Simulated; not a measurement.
**Molecular dynamics of CuMoF$_{6}$**

The input (input.yaml):

```yaml
crystal:
  lattice:
    - [-7.485681, -4.50321, 0.0]
    - [2.550915, -4.50321, 0.0]
    - [0.08735, 2.804183, 4.785028]
  atoms:
    - { symbol: Cu, position: [0.50281384, 0.51303665, 0.02545982] }
    - { symbol: Mo, position: [0.2461281, 0.69700938, 0.4748692] }
    - { symbol: F, position: [0.70006697, 0.57063469, 0.34634854] }
    - { symbol: F, position: [0.25888764, 0.56849037, 0.76772952] }
    - { symbol: F, position: [0.91274951, 0.58023689, 0.792299] }
    - { symbol: F, position: [0.04078348, 0.45545827, 0.19599988] }
    - { symbol: F, position: [0.37772842, 0.40343846, 0.23963657] }
    - { symbol: F, position: [0.60220428, 0.52364493, 0.68518405] }
    - { symbol: Cu, position: [0.01842973, -0.0217769, 0.0499768] }
    - { symbol: Mo, position: [0.74829737, 0.31388037, 0.49761142] }
    - { symbol: F, position: [0.22046399, 0.92276676, 0.28815118] }
    - { symbol: F, position: [0.7936762, 0.09296547, 0.69638663] }
    - { symbol: F, position: [0.42809027, -0.06023417, 0.69952353] }
    - { symbol: F, position: [0.59235619, 0.90679135, 0.14746827] }
    - { symbol: F, position: [0.89785969, 1.06780938, 0.34319716] }
    - { symbol: F, position: [0.13223141, -0.05776578, 0.68473928] }
basis:
  ecutwfc: 420.0
kpoints:
  mp_grid: { grid: [1, 2, 2] }
hamiltonian:
  xc: pbe
  dispersion: d3bj
scf:
  occupations: { method: fermi_dirac, width: 0.05 }
  lower_state_search: "off"
md:
  timestep: 2
  n_steps: 360
  ensemble: nvt_langevin
  temperature: 2400.0
  initial_velocities: maxwell_boltzmann
  seed: 148124
  friction: 0.05
```

Launched with:

```bash
$ dft run input.yaml --threads 1 --pin off --max-ram 3072MiB --backend cpu --events-out ev --progress --plain --runs-dir out
```

It goes on from the last frame of an earlier run, with new velocities.

Output, in part (warnings, step lines):

```
WARN: dispersion: an atom stands within reach of a switch of its C6 between two reference coordination numbers of its element: through that C6 alone, e_disp changes by 0.025 eV or more while the distances to its neighbours run over a stretch of 0.05 Å that contains this geometry (sites counted from …
md step     0: t =     0.00 fs  T =  2250.0 K  F+E_penalty+E_count = -32862.27385956 eV  E_kin = 4.653360 eV  (17 SCF iters)
[... lines left out ...]
```

The steps, from the saved trajectory:

```json
{"time (fs)": "0.0", "T (K)": "2250", "potential energy less start (eV)": "0.000"}
{"time (fs)": "24.0", "T (K)": "2230", "potential energy less start (eV)": "2.114"}
{"time (fs)": "48.0", "T (K)": "2873", "potential energy less start (eV)": "1.743"}
{"time (fs)": "72.0", "T (K)": "2731", "potential energy less start (eV)": "0.456"}
{"time (fs)": "96.0", "T (K)": "2595", "potential energy less start (eV)": "0.768"}
{"time (fs)": "120.0", "T (K)": "1721", "potential energy less start (eV)": "1.140"}
{"time (fs)": "144.0", "T (K)": "2169", "potential energy less start (eV)": "0.624"}
{"time (fs)": "168.0", "T (K)": "1827", "potential energy less start (eV)": "2.854"}
{"time (fs)": "192.0", "T (K)": "2209", "potential energy less start (eV)": "0.836"}
{"time (fs)": "216.0", "T (K)": "2768", "potential energy less start (eV)": "1.999"}
{"time (fs)": "240.0", "T (K)": "2321", "potential energy less start (eV)": "1.583"}
{"time (fs)": "264.0", "T (K)": "3025", "potential energy less start (eV)": "1.594"}
{"time (fs)": "288.0", "T (K)": "2126", "potential energy less start (eV)": "1.666"}
{"time (fs)": "312.0", "T (K)": "1864", "potential energy less start (eV)": "1.657"}
{"time (fs)": "336.0", "T (K)": "1848", "potential energy less start (eV)": "2.804"}
{"time (fs)": "360.0", "T (K)": "3657", "potential energy less start (eV)": "2.980"}
{"time (fs)": "384.0", "T (K)": "3179", "potential energy less start (eV)": "2.599"}
{"time (fs)": "408.0", "T (K)": "3035", "potential energy less start (eV)": "0.994"}
{"time (fs)": "432.0", "T (K)": "2572", "potential energy less start (eV)": "1.987"}
{"time (fs)": "456.0", "T (K)": "2398", "potential energy less start (eV)": "1.245"}
{"time (fs)": "480.0", "T (K)": "2157", "potential energy less start (eV)": "1.691"}
{"time (fs)": "504.0", "T (K)": "2123", "potential energy less start (eV)": "1.365"}
{"time (fs)": "528.0", "T (K)": "2851", "potential energy less start (eV)": "1.049"}
{"time (fs)": "552.0", "T (K)": "2271", "potential energy less start (eV)": "1.711"}
{"time (fs)": "576.0", "T (K)": "2225", "potential energy less start (eV)": "1.183"}
{"time (fs)": "600.0", "T (K)": "2051", "potential energy less start (eV)": "1.699"}
{"time (fs)": "624.0", "T (K)": "1737", "potential energy less start (eV)": "1.641"}
{"time (fs)": "648.0", "T (K)": "2484", "potential energy less start (eV)": "1.902"}
{"time (fs)": "672.0", "T (K)": "1738", "potential energy less start (eV)": "1.567"}
{"time (fs)": "696.0", "T (K)": "2092", "potential energy less start (eV)": "1.366"}
{"time (fs)": "720.0", "T (K)": "1959", "potential energy less start (eV)": "2.215"}
```

All steps were run. A run of 0.72 ps of so small a system gives no equilibrium averages. Limits of this set-up: coarse k mesh.

Mean squared displacements from the first frame to the last, about the centre of mass: Cu 0.62 Å², Mo 0.25 Å², F 1.14 Å².

Last frame:

```xyz
16
Lattice="-7.4857 -4.5032 0.0000 2.5509 -4.5032 0.0000 0.0873 2.8042 4.7850" Properties=species:S:1:pos:R:3
Cu -2.123 -4.743 -0.205
Mo 0.254 -2.983 2.319
F -3.191 -4.159 1.204
F -0.548 -1.442 2.809
F -5.476 -4.394 2.771
F 1.404 -1.958 1.329
F -0.259 -3.698 0.448
F -3.508 -2.494 3.558
Cu -0.873 0.856 -0.383
Mo -4.783 -2.842 1.719
F 1.247 -4.486 1.812
F -5.965 -1.841 2.443
F -3.688 0.373 3.021
F -0.811 -6.252 0.759
F -2.919 -7.597 -0.118
F -1.268 1.347 4.030
```

Time of the run: 22 min on 1 thread of AMD EPYC 9R14 (Zen 4) (shared host), peak memory 0.73 GiB.
